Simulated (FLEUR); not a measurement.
## Si under changes of volume

One of the cells (20.165 Å³/atom); the others are scaled copies at fixed shape and fractional positions:

```
CELL_PARAMETERS angstrom
0.00000 2.72185 2.72185
2.72185 0.00000 2.72185
2.72185 2.72185 0.00000
ATOMIC_POSITIONS crystal
Si 0.50000 0.50000 0.50000
Si 0.75000 0.75000 0.75000
```

```yaml
Program: FLEUR MaX-R8.1 (later development tree)
Functional: PBE
Potentials_or_basis: all-electron
Basis: FLAPW
Kmax: 4.9 1/bohr
k_mesh: 8 × 8 × 8
Occupations: fermi-dirac, width 0.05 eV
Spin: no spin polarisation
```

```tsv
volume (Å³/atom)	energy over the lowest point (meV/atom)	gap on the mesh (eV)
18.955	34.77	0.52
19.358	17.86	0.56
19.761	6.81	0.59
20.165	?	?
20.568	0.00	0.66
20.971	3.26	0.69
21.375	10.37	0.72
```

Q: What does the run at 20.165 Å³/atom give?

A: Energy over the lowest point 1.02 meV/atom; gap on the mesh 0.63 eV.

Worked out: A Birch-Murnaghan fit of order 3 (a polynomial in V^(-2/3)) to the other rows has its minimum at 20.46 Å³/atom with B0 = V·E''(V) = 89 GPa and B' = 4.3. It gives 1.03 meV/atom at 20.165 Å³/atom, against the run's 1.02. A straight line through the other rows of the gap, of slope 1.66 eV per unit of ln V, gives 0.62 eV, against the run's 0.63.

Energies are extrapolated to zero smearing.

A mesh can miss the band edges.

Run times: 7 timed runs behind this (PBE equation of state; inputs of 2 atoms) needed 46 to 63 s of wall time each (median 56 s), on one thread of Arm Neoverse N1. Launch command: `inpgen -f crystal.txt -profile fastHighL; fleur_MPI`. The hosts were shared with other jobs, which can slow a run.
